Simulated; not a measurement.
**MoNH+ (sextet): PBE, BLYP, r2SCAN, B97M-V, PBE0, B3LYP, wB97M-V, B2PLYP over vertical gaps between states, def2-QZVPP**

How well do these functionals follow the top wave-function level for MoNH+ (sextet) over vertical gaps between states?

Method: def2-QZVPP, all electrons in the functionals, frozen cores in the correlation of double hybrids and RPA; program: unnamed code, Gaussian basis.

To be run: PBE, BLYP, r2SCAN, B97M-V, PBE0, B3LYP, wB97M-V, B2PLYP, at charge 1, sextet; charge 1, quartet; charge 1, octet.

### 1 What is computed

The geometry is a PBE0/def2-TZVP stationary point (not a proven minimum). No spin-orbit coupling is included. Elements past krypton take def2 core potentials.

3 atoms, charge 1, spin multiplicity 6.

Atoms are counted from 1 here; the program's logs count them from 0.

Bond lengths: Mo1–N2 1.919 Å, N2–H3 1.021 Å. Angles: Mo1–N2–H3 180.0°.

No dispersion term is added; B97M-V, wB97M-V hold VV10 nonlocal correlation. B3LYP takes the VWN-RPA correlation.

The geometry shown and the zero of energy belong to the point charge 1, sextet. The yardstick, UCCSD(T), and other wave-function levels (R restricted, U unrestricted, valence and pair active spaces) come from earlier runs.

### 2 PBE, charge 1, sextet

in.yaml reads:

```yaml
crystal:
  periodic: [false, false, false]
  atoms:
    - {symbol: Mo, position_ang: [0.000000, 0.000000, 1.619500]}
    - {symbol: N, position_ang: [0.000000, 0.000000, -0.299200]}
    - {symbol: H, position_ang: [0.000000, 0.000000, -1.320300]}
basis:
  gaussian: {orbitals: "def2-QZVPP.json"}
total_charge: 1
magnetization: {spin_polarized: true, initial_magnetization: 5}
hamiltonian: {xc: {name: PBE}}
output: {orbitals: {seedname: orbitals}}
```

Started as:

```bash
dft run in.yaml --threads 2 --pin off --events-out ev --progress --plain --max-ram 15360MiB --backend cuda --devices 0, --max-vram 18GiB
```

Standard output:

```text
Functional definition: PBE
  name "PBE"
  cite "Perdew, Burke & Ernzerhof, Phys. Rev. Lett. 77, 3865 (1996) doi:10.1103/PhysRevLett.77.3865"
  parent pbe
  parameter kappa = 0.804
  parameter beta = 0.06672455060314922
  exchange = pbe_x(kappa = kappa, mu = beta*pi^2/3)
  correlation = pbe_c(beta = beta)
621 factors; their error is unknown
mean field evaluation 1: about -3332.5499 eV, gradient 6.4e1 eV
mean field evaluation 2: about -3205.3495 eV, gradient 1.3e2 eV
mean field evaluation 4: about -3346.0346 eV, gradient 3.0e1 eV
mean field evaluation 8: about -3350.0895 eV, gradient 6.1e-2 eV
mean field evaluation 16: about -3350.0871 eV, gradient 9.5e-5 eV
mean field evaluation 32: about -3347.5722 eV, gradient 1.3e1 eV
mean field evaluation 64: about -3349.9637 eV, gradient 1.4e0 eV
mean field evaluation 96: about -3348.7981 eV, gradient 1.0e1 eV
mean field -3350.08710406 eV, -123.1134303038 hartree, gradient 1.8e-5 eV, S^2 8.792334; 13 other end points of the search recorded, 0 dependent functions left out
reference -3350.08714910 eV, -123.1134319588 hartree; 13, 8 occupied and 155, 160 virtual orbitals, 621 factors
Total energy: -3350.08714910 eV, -123.1134319588 hartree
```

Run time: 8.5 s. Hardware: 1 × H100 (card shared with other runs) with 2 threads of AMD EPYC 7R13, shared host; peak host memory 0.8 GiB.

From the report: ⟨S²⟩ of the determinant 8.792 (pure sextet: 8.75).

### 3 PBE, charge 1, quartet

in.yaml, as its differences from that of step 2:

```diff
@@ -9,3 +9,3 @@
 total_charge: 1
-magnetization: {spin_polarized: true, initial_magnetization: 5}
+magnetization: {spin_polarized: true, initial_magnetization: 3}
 hamiltonian: {xc: {name: PBE}}
```

Same command.

Standard output:

```text
Functional definition: PBE
  name "PBE"
  cite "Perdew, Burke & Ernzerhof, Phys. Rev. Lett. 77, 3865 (1996) doi:10.1103/PhysRevLett.77.3865"
  parent pbe
  parameter kappa = 0.804
  parameter beta = 0.06672455060314922
  exchange = pbe_x(kappa = kappa, mu = beta*pi^2/3)
  correlation = pbe_c(beta = beta)
621 factors; their error is unknown
mean field evaluation 1: about -3309.9328 eV, gradient 9.6e1 eV
mean field evaluation 2: about -2973.3905 eV, gradient 1.7e2 eV
mean field evaluation 4: about -3348.7719 eV, gradient 2.8e1 eV
mean field evaluation 8: about -3352.0720 eV, gradient 2.7e0 eV
mean field evaluation 16: about -3352.1141 eV, gradient 2.7e-3 eV
mean field evaluation 32: about -3349.7579 eV, gradient 1.5e1 eV
mean field evaluation 64: about -3350.5475 eV, gradient 8.3e0 eV
mean field -3352.11411636 eV, -123.1879216315 hartree, gradient 1.1e-5 eV, S^2 4.103460; 6 other end points of the search recorded, 0 dependent functions left out
reference -3352.11416279 eV, -123.1879233380 hartree; 12, 9 occupied and 156, 159 virtual orbitals, 621 factors
Total energy: -3352.11416279 eV, -123.1879233380 hartree
```

It took 5.5 s on 1 × H100 (card shared with other runs) with 2 threads of AMD EPYC 7R13, shared host; peak host memory 0.8 GiB.

From the report: ⟨S²⟩ of the determinant 4.103 (pure quartet: 3.75).

From charge 1, sextet: -2.027 eV.

### 4 PBE, charge 1, octet

in.yaml, as its differences from that of step 3:

```diff
@@ -9,3 +9,3 @@
 total_charge: 1
-magnetization: {spin_polarized: true, initial_magnetization: 3}
+magnetization: {spin_polarized: true, initial_magnetization: 7}
 hamiltonian: {xc: {name: PBE}}
```

Launched as before.

Standard output:

```text
Functional definition: PBE
  name "PBE"
  cite "Perdew, Burke & Ernzerhof, Phys. Rev. Lett. 77, 3865 (1996) doi:10.1103/PhysRevLett.77.3865"
  parent pbe
  parameter kappa = 0.804
  parameter beta = 0.06672455060314922
  exchange = pbe_x(kappa = kappa, mu = beta*pi^2/3)
  correlation = pbe_c(beta = beta)
621 factors; their error is unknown
mean field evaluation 1: about -3338.1592 eV, gradient 4.8e1 eV
mean field evaluation 2: about -3319.7200 eV, gradient 7.5e1 eV
mean field evaluation 4: about -3347.6790 eV, gradient 4.2e0 eV
mean field evaluation 8: about -3347.7362 eV, gradient 1.2e-1 eV
mean field evaluation 16: about -3347.7363 eV, gradient 7.8e-6 eV
mean field -3347.73625318 eV, -123.0270381273 hartree, gradient 7.8e-6 eV, S^2 15.755253; 0 other end points of the search recorded, 0 dependent functions left out
reference -3347.73629973 eV, -123.0270398379 hartree; 14, 7 occupied and 154, 161 virtual orbitals, 621 factors
Total energy: -3347.73629973 eV, -123.0270398379 hartree
```

Run time: 1.8 s. Hardware: 1 × H100 (card shared with other runs) with 2 threads of AMD EPYC 7R13, shared host; peak host memory 0.79 GiB.

From the report: ⟨S²⟩ of the determinant 15.755 (pure octet: 15.75).

From charge 1, sextet: +2.351 eV.

### 5 BLYP, charge 1, sextet

in.yaml, as its differences from that of step 4:

```diff
@@ -9,4 +9,3 @@
 total_charge: 1
-magnetization: {spin_polarized: true, initial_magnetization: 7}
-hamiltonian: {xc: {name: PBE}}
-output: {orbitals: {seedname: orbitals}}
+magnetization: {spin_polarized: true, initial_magnetization: 5}
+hamiltonian: {xc: {name: BLYP}}
```

Launched as before.

Standard output, shortened:

```text
Functional definition: BLYP
  name "BLYP"
  cite "Becke, Phys. Rev. A 38, 3098 (1988) doi:10.1103/PhysRevA.38.3098"
  cite "Lee, Yang & Parr, Phys. Rev. B 37, 785 (1988) doi:10.1103/PhysRevB.37.785"
[...]
621 factors; their error is unknown
[...]
mean field -3350.27427344 eV, -123.1203086514 hartree, gradient 3.6e-5 eV, S^2 8.773125; 12 other end points of the search recorded, 0 dependent functions left out
reference -3350.27454440 eV, -123.1203186092 hartree; 13, 8 occupied and 155, 160 virtual orbitals, 621 factors
Total energy: -3350.27454440 eV, -123.1203186092 hartree
```

Wall time 7 s (1 × H100 (card shared with other runs) with 2 threads of AMD EPYC 7R13, shared host); peak host memory 0.81 GiB.

From the report: ⟨S²⟩ of the determinant 8.773 (pure sextet: 8.75).

### 6 BLYP, charge 1, quartet

in.yaml, as its differences from that of step 5:

```diff
@@ -9,3 +9,3 @@
 total_charge: 1
-magnetization: {spin_polarized: true, initial_magnetization: 5}
+magnetization: {spin_polarized: true, initial_magnetization: 3}
 hamiltonian: {xc: {name: BLYP}}
```

Same command.

Standard output, shortened:

```text
Functional definition: BLYP
  name "BLYP"
  cite "Becke, Phys. Rev. A 38, 3098 (1988) doi:10.1103/PhysRevA.38.3098"
  cite "Lee, Yang & Parr, Phys. Rev. B 37, 785 (1988) doi:10.1103/PhysRevB.37.785"
[...]
621 factors; their error is unknown
[...]
mean field -3352.36854398 eV, -123.1972716744 hartree, gradient 3.2e-5 eV, S^2 4.006966; 10 other end points of the search recorded, 0 dependent functions left out
reference -3352.36881798 eV, -123.1972817436 hartree; 12, 9 occupied and 156, 159 virtual orbitals, 621 factors
Total energy: -3352.36881798 eV, -123.1972817436 hartree
```

Run time: 5.5 s. Hardware: 1 × H100 (card shared with other runs) with 2 threads of AMD EPYC 7R13, shared host; peak host memory 0.8 GiB.

From the report: ⟨S²⟩ of the determinant 4.007 (pure quartet: 3.75).

From charge 1, sextet: -2.094 eV.

### 7 BLYP, charge 1, octet

in.yaml, as its differences from that of step 6:

```diff
@@ -9,3 +9,3 @@
 total_charge: 1
-magnetization: {spin_polarized: true, initial_magnetization: 3}
+magnetization: {spin_polarized: true, initial_magnetization: 7}
 hamiltonian: {xc: {name: BLYP}}
```

The command is unchanged.

Standard output:

```text
Functional definition: BLYP
  name "BLYP"
  cite "Becke, Phys. Rev. A 38, 3098 (1988) doi:10.1103/PhysRevA.38.3098"
  cite "Lee, Yang & Parr, Phys. Rev. B 37, 785 (1988) doi:10.1103/PhysRevB.37.785"
  parameter beta = 0.0042
  parameter a = 0.04918
  parameter b = 0.132
  parameter c = 0.2533
  parameter d = 0.349
  exchange = b88_x(beta = beta)
  correlation = lyp_c(a = a, b = b, c = c, d = d)
621 factors; their error is unknown
mean field evaluation 1: about -3337.5023 eV, gradient 4.9e1 eV
mean field evaluation 2: about -3314.2184 eV, gradient 8.0e1 eV
mean field evaluation 4: about -3347.6247 eV, gradient 5.0e0 eV
mean field evaluation 8: about -3347.7066 eV, gradient 1.4e-1 eV
mean field evaluation 16: about -3347.7067 eV, gradient 1.4e-5 eV
mean field -3347.70667664 eV, -123.0259512094 hartree, gradient 1.4e-5 eV, S^2 15.754434; 0 other end points of the search recorded, 0 dependent functions left out
reference -3347.70694743 eV, -123.0259611609 hartree; 14, 7 occupied and 154, 161 virtual orbitals, 621 factors
Total energy: -3347.70694743 eV, -123.0259611609 hartree
```

Wall time 2.3 s (1 × H100 (card shared with other runs) with 2 threads of AMD EPYC 7R13, shared host); peak host memory 0.79 GiB.

From the report: ⟨S²⟩ of the determinant 15.754 (pure octet: 15.75).

From charge 1, sextet: +2.568 eV.

### 8 r2SCAN, charge 1, sextet

in.yaml, as its differences from that of step 7:

```diff
@@ -9,3 +9,3 @@
 total_charge: 1
-magnetization: {spin_polarized: true, initial_magnetization: 7}
-hamiltonian: {xc: {name: BLYP}}
+magnetization: {spin_polarized: true, initial_magnetization: 5}
+hamiltonian: {xc: {name: r2SCAN}}
```

Same command.

Standard output, shortened:

```text
Functional definition: r2SCAN
  name "r2SCAN"
  cite "Furness, Kaplan, Ning, Perdew & Sun, J. Phys. Chem. Lett. 11, 8208 (2020) doi:10.1021/acs.jpclett.0c02405"
  cite "Furness, Kaplan, Ning, Perdew & Sun, J. Phys. Chem. Lett. 11, 9248 (2020) doi:10.1021/acs.jpclett.0c03077"
  parent r2scan
[...]
621 factors; their error is unknown
[...]
mean field -3351.68028620 eV, -123.1719786673 hartree, gradient 3.5e-5 eV, S^2 8.851927; 8 other end points of the search recorded, 0 dependent functions left out
reference -3351.68030290 eV, -123.1719792811 hartree; 13, 8 occupied and 155, 160 virtual orbitals, 621 factors
Total energy: -3351.68030290 eV, -123.1719792811 hartree
```

Run time: 7 s. Hardware: 1 × H100 (card shared with other runs) with 2 threads of AMD EPYC 7R13, shared host; peak host memory 0.84 GiB.

From the report: ⟨S²⟩ of the determinant 8.852 (pure sextet: 8.75).

### 9 r2SCAN, charge 1, quartet

in.yaml, as its differences from that of step 8:

```diff
@@ -9,3 +9,3 @@
 total_charge: 1
-magnetization: {spin_polarized: true, initial_magnetization: 5}
+magnetization: {spin_polarized: true, initial_magnetization: 3}
 hamiltonian: {xc: {name: r2SCAN}}
```

Same command.

Standard output, shortened:

```text
Functional definition: r2SCAN
  name "r2SCAN"
  cite "Furness, Kaplan, Ning, Perdew & Sun, J. Phys. Chem. Lett. 11, 8208 (2020) doi:10.1021/acs.jpclett.0c02405"
  cite "Furness, Kaplan, Ning, Perdew & Sun, J. Phys. Chem. Lett. 11, 9248 (2020) doi:10.1021/acs.jpclett.0c03077"
  parent r2scan
[...]
621 factors; their error is unknown
[...]
mean field -3353.42862324 eV, -123.2362288686 hartree, gradient 3.5e-5 eV, S^2 4.467478; 7 other end points of the search recorded, 0 dependent functions left out
reference -3353.42864107 eV, -123.2362295237 hartree; 12, 9 occupied and 156, 159 virtual orbitals, 621 factors
Total energy: -3353.42864107 eV, -123.2362295237 hartree
```

Run time: 10 s. Hardware: 1 × H100 (card shared with other runs) with 2 threads of AMD EPYC 7R13, shared host; peak host memory 0.83 GiB.

From the report: ⟨S²⟩ of the determinant 4.467 (pure quartet: 3.75). The determinant of r2SCAN (⟨S²⟩ 4.47) is far from a pure spin state, so its energy mixes those of several spin states; that is harmless only where they are near-degenerate.

From charge 1, sextet: -1.748 eV.

### 10 r2SCAN, charge 1, octet

in.yaml, as its differences from that of step 9:

```diff
@@ -9,3 +9,3 @@
 total_charge: 1
-magnetization: {spin_polarized: true, initial_magnetization: 3}
+magnetization: {spin_polarized: true, initial_magnetization: 7}
 hamiltonian: {xc: {name: r2SCAN}}
```

Launched as before.

Standard output:

```text
Functional definition: r2SCAN
  name "r2SCAN"
  cite "Furness, Kaplan, Ning, Perdew & Sun, J. Phys. Chem. Lett. 11, 8208 (2020) doi:10.1021/acs.jpclett.0c02405"
  cite "Furness, Kaplan, Ning, Perdew & Sun, J. Phys. Chem. Lett. 11, 9248 (2020) doi:10.1021/acs.jpclett.0c03077"
  parent r2scan
  parameter k0 = 0.174
  parameter k1 = 0.065
  parameter a1 = 4.9479
  exchange = r2scan_x(k0 = k0, k1 = k1, a1 = a1)
  correlation = r2scan_c
621 factors; their error is unknown
mean field evaluation 1: about -3341.5786 eV, gradient 4.4e1 eV
mean field evaluation 2: about -3335.5445 eV, gradient 5.6e1 eV
mean field evaluation 4: about -3349.6469 eV, gradient 2.6e0 eV
mean field evaluation 8: about -3349.6662 eV, gradient 2.1e-1 eV
mean field evaluation 16: about -3349.6662 eV, gradient 2.1e-5 eV
mean field -3349.66624792 eV, -123.0979641258 hartree, gradient 2.1e-5 eV, S^2 15.759970; 0 other end points of the search recorded, 0 dependent functions left out
reference -3349.66626460 eV, -123.0979647388 hartree; 14, 7 occupied and 154, 161 virtual orbitals, 621 factors
Total energy: -3349.66626460 eV, -123.0979647388 hartree
```

Run time: 2.6 s. Hardware: 1 × H100 (card shared with other runs) with 2 threads of AMD EPYC 7R13, shared host; peak host memory 0.83 GiB.

From the report: ⟨S²⟩ of the determinant 15.760 (pure octet: 15.75).

From charge 1, sextet: +2.014 eV.

### 11 B97M-V, charge 1, sextet

in.yaml, as its differences from that of step 10:

```diff
@@ -9,3 +9,3 @@
 total_charge: 1
-magnetization: {spin_polarized: true, initial_magnetization: 7}
-hamiltonian: {xc: {name: r2SCAN}}
+magnetization: {spin_polarized: true, initial_magnetization: 5}
+hamiltonian: {xc: {name: B97M-V}}
```

Same command.

Standard output, shortened:

```text
Functional definition: B97M-V
  name "B97M-V"
  cite "Mardirossian & Head-Gordon, J. Chem. Phys. 142, 074111 (2015) doi:10.1063/1.4907719"
  cite "Becke, J. Chem. Phys. 107, 8554 (1997) doi:10.1063/1.475007"
  cite "Vydrov & Van Voorhis, J. Chem. Phys. 133, 244103 (2010) doi:10.1063/1.3521275"
  # Of w^i u^j: cxij and so on, Table III.
[...]
  gx(w, u) = cx00 + cx01*u + cx02*u^2 + (cx10 + cx11*u)*w
  gss(w, u) = css00 + css02*u^2 + css10*w + (css32*w^3 + css42*w^4)*u^2
  gos(w, u) = cos00 + cos01*u + cos03*u^3 + cos10*w + cos32*w^3*u^2
[...]
      + integral(e_c_pw_mod_opposite_spin*gos(b97_w_opposite, b97_u_opposite)) + vv10(b, c)
621 factors; their error is unknown
[...]
mean field -3351.23641685 eV, -123.1556667697 hartree, gradient 1.2e-5 eV, S^2 8.827415; 9 other end points of the search recorded, 0 dependent functions left out
reference -3351.23647305 eV, -123.1556688349 hartree; 13, 8 occupied and 155, 160 virtual orbitals, 621 factors
Total energy: -3351.23647305 eV, -123.1556688349 hartree
```

Run time: 11 s. Hardware: 1 × H100 (card shared with other runs) with 2 threads of AMD EPYC 7R13, shared host; peak host memory 0.92 GiB.

From the report: ⟨S²⟩ of the determinant 8.827 (pure sextet: 8.75).

### 12 B97M-V, charge 1, quartet

in.yaml, as its differences from that of step 11:

```diff
@@ -9,3 +9,3 @@
 total_charge: 1
-magnetization: {spin_polarized: true, initial_magnetization: 5}
+magnetization: {spin_polarized: true, initial_magnetization: 3}
 hamiltonian: {xc: {name: B97M-V}}
```

Launched as before.

Standard output, shortened:

```text
Functional definition: B97M-V
  name "B97M-V"
  cite "Mardirossian & Head-Gordon, J. Chem. Phys. 142, 074111 (2015) doi:10.1063/1.4907719"
  cite "Becke, J. Chem. Phys. 107, 8554 (1997) doi:10.1063/1.475007"
  cite "Vydrov & Van Voorhis, J. Chem. Phys. 133, 244103 (2010) doi:10.1063/1.3521275"
  # Of w^i u^j: cxij and so on, Table III.
[...]
  gx(w, u) = cx00 + cx01*u + cx02*u^2 + (cx10 + cx11*u)*w
  gss(w, u) = css00 + css02*u^2 + css10*w + (css32*w^3 + css42*w^4)*u^2
  gos(w, u) = cos00 + cos01*u + cos03*u^3 + cos10*w + cos32*w^3*u^2
[...]
      + integral(e_c_pw_mod_opposite_spin*gos(b97_w_opposite, b97_u_opposite)) + vv10(b, c)
621 factors; their error is unknown
[...]
mean field -3352.96760758 eV, -123.2192868554 hartree, gradient 1.5e-5 eV, S^2 4.415934; 12 other end points of the search recorded, 0 dependent functions left out
reference -3352.96766609 eV, -123.2192890057 hartree; 12, 9 occupied and 156, 159 virtual orbitals, 621 factors
Total energy: -3352.96766609 eV, -123.2192890057 hartree
```

Run time: 14 s. Hardware: 1 × H100 (card shared with other runs) with 2 threads of AMD EPYC 7R13, shared host; peak host memory 0.9 GiB.

From the report: ⟨S²⟩ of the determinant 4.416 (pure quartet: 3.75). The determinant of B97M-V (⟨S²⟩ 4.42) is far from a pure spin state, so its energy mixes those of several spin states; that is harmless only where they are near-degenerate.

From charge 1, sextet: -1.731 eV.

### 13 B97M-V, charge 1, octet

in.yaml, as its differences from that of step 12:

```diff
@@ -9,3 +9,3 @@
 total_charge: 1
-magnetization: {spin_polarized: true, initial_magnetization: 3}
+magnetization: {spin_polarized: true, initial_magnetization: 7}
 hamiltonian: {xc: {name: B97M-V}}
```

Launched as before.

Standard output, shortened:

```text
Functional definition: B97M-V
  name "B97M-V"
  cite "Mardirossian & Head-Gordon, J. Chem. Phys. 142, 074111 (2015) doi:10.1063/1.4907719"
  cite "Becke, J. Chem. Phys. 107, 8554 (1997) doi:10.1063/1.475007"
  cite "Vydrov & Van Voorhis, J. Chem. Phys. 133, 244103 (2010) doi:10.1063/1.3521275"
  # Of w^i u^j: cxij and so on, Table III.
[...]
  gx(w, u) = cx00 + cx01*u + cx02*u^2 + (cx10 + cx11*u)*w
  gss(w, u) = css00 + css02*u^2 + css10*w + (css32*w^3 + css42*w^4)*u^2
  gos(w, u) = cos00 + cos01*u + cos03*u^3 + cos10*w + cos32*w^3*u^2
[...]
      + integral(e_c_pw_mod_opposite_spin*gos(b97_w_opposite, b97_u_opposite)) + vv10(b, c)
621 factors; their error is unknown
[...]
mean field -3349.20881113 eV, -123.0811536336 hartree, gradient 1.9e-5 eV, S^2 15.759074; 0 other end points of the search recorded, 0 dependent functions left out
reference -3349.20886940 eV, -123.0811557752 hartree; 14, 7 occupied and 154, 161 virtual orbitals, 621 factors
Total energy: -3349.20886940 eV, -123.0811557752 hartree
```

It took 2.6 s on 1 × H100 (card shared with other runs) with 2 threads of AMD EPYC 7R13, shared host; peak host memory 0.9 GiB.

From the report: ⟨S²⟩ of the determinant 15.759 (pure octet: 15.75).

From charge 1, sextet: +2.028 eV.

### 14 PBE0, charge 1, sextet

in.yaml, as its differences from that of step 13:

```diff
@@ -9,3 +9,4 @@
 total_charge: 1
-magnetization: {spin_polarized: true, initial_magnetization: 7}
-hamiltonian: {xc: {name: B97M-V}}
+magnetization: {spin_polarized: true, initial_magnetization: 5}
+hamiltonian: {xc: {name: PBE0}}
+output: {orbitals: {seedname: orbitals}}
```

The command is unchanged.

Standard output, shortened:

```text
Functional definition: PBE0
  name "PBE0"
  cite "Adamo & Barone, J. Chem. Phys. 110, 6158 (1999) doi:10.1063/1.478522"
  cite "Perdew, Burke & Ernzerhof, Phys. Rev. Lett. 77, 3865 (1996) doi:10.1103/PhysRevLett.77.3865"
  parent pbe
[...]
683 factors; their error is unknown
[...]
mean field -3349.36996121 eV, -123.0870757898 hartree, gradient 9.6e-6 eV, S^2 8.837327; 5 other end points of the search recorded, 0 dependent functions left out
reference -3349.36999434 eV, -123.0870770075 hartree; 13, 8 occupied and 155, 160 virtual orbitals, 683 factors
Total energy: -3349.36999434 eV, -123.0870770075 hartree
```

Wall time 4.5 s (1 × H100 (card shared with other runs) with 2 threads of AMD EPYC 7R13, shared host); peak host memory 0.84 GiB.

From the report: ⟨S²⟩ of the determinant 8.837 (pure sextet: 8.75).

### 15 PBE0, charge 1, quartet

in.yaml, as its differences from that of step 14:

```diff
@@ -9,3 +9,3 @@
 total_charge: 1
-magnetization: {spin_polarized: true, initial_magnetization: 5}
+magnetization: {spin_polarized: true, initial_magnetization: 3}
 hamiltonian: {xc: {name: PBE0}}
```

The command is unchanged.

Standard output, shortened:

```text
Functional definition: PBE0
  name "PBE0"
  cite "Adamo & Barone, J. Chem. Phys. 110, 6158 (1999) doi:10.1063/1.478522"
  cite "Perdew, Burke & Ernzerhof, Phys. Rev. Lett. 77, 3865 (1996) doi:10.1103/PhysRevLett.77.3865"
  parent pbe
[...]
683 factors; their error is unknown
[...]
mean field -3351.05424031 eV, -123.1489719053 hartree, gradient 6.8e-5 eV, S^2 4.535633; 7 other end points of the search recorded, 0 dependent functions left out
reference -3351.05427468 eV, -123.1489731683 hartree; 12, 9 occupied and 156, 159 virtual orbitals, 683 factors
Total energy: -3351.05427468 eV, -123.1489731683 hartree
```

Run time: 7.5 s. Hardware: 1 × H100 (card shared with other runs) with 2 threads of AMD EPYC 7R13, shared host; peak host memory 0.84 GiB.

From the report: ⟨S²⟩ of the determinant 4.536 (pure quartet: 3.75). The determinant of PBE0 (⟨S²⟩ 4.54) is far from a pure spin state, so its energy mixes those of several spin states; that is harmless only where they are near-degenerate.

From charge 1, sextet: -1.684 eV.

[end of part 1 of 2]
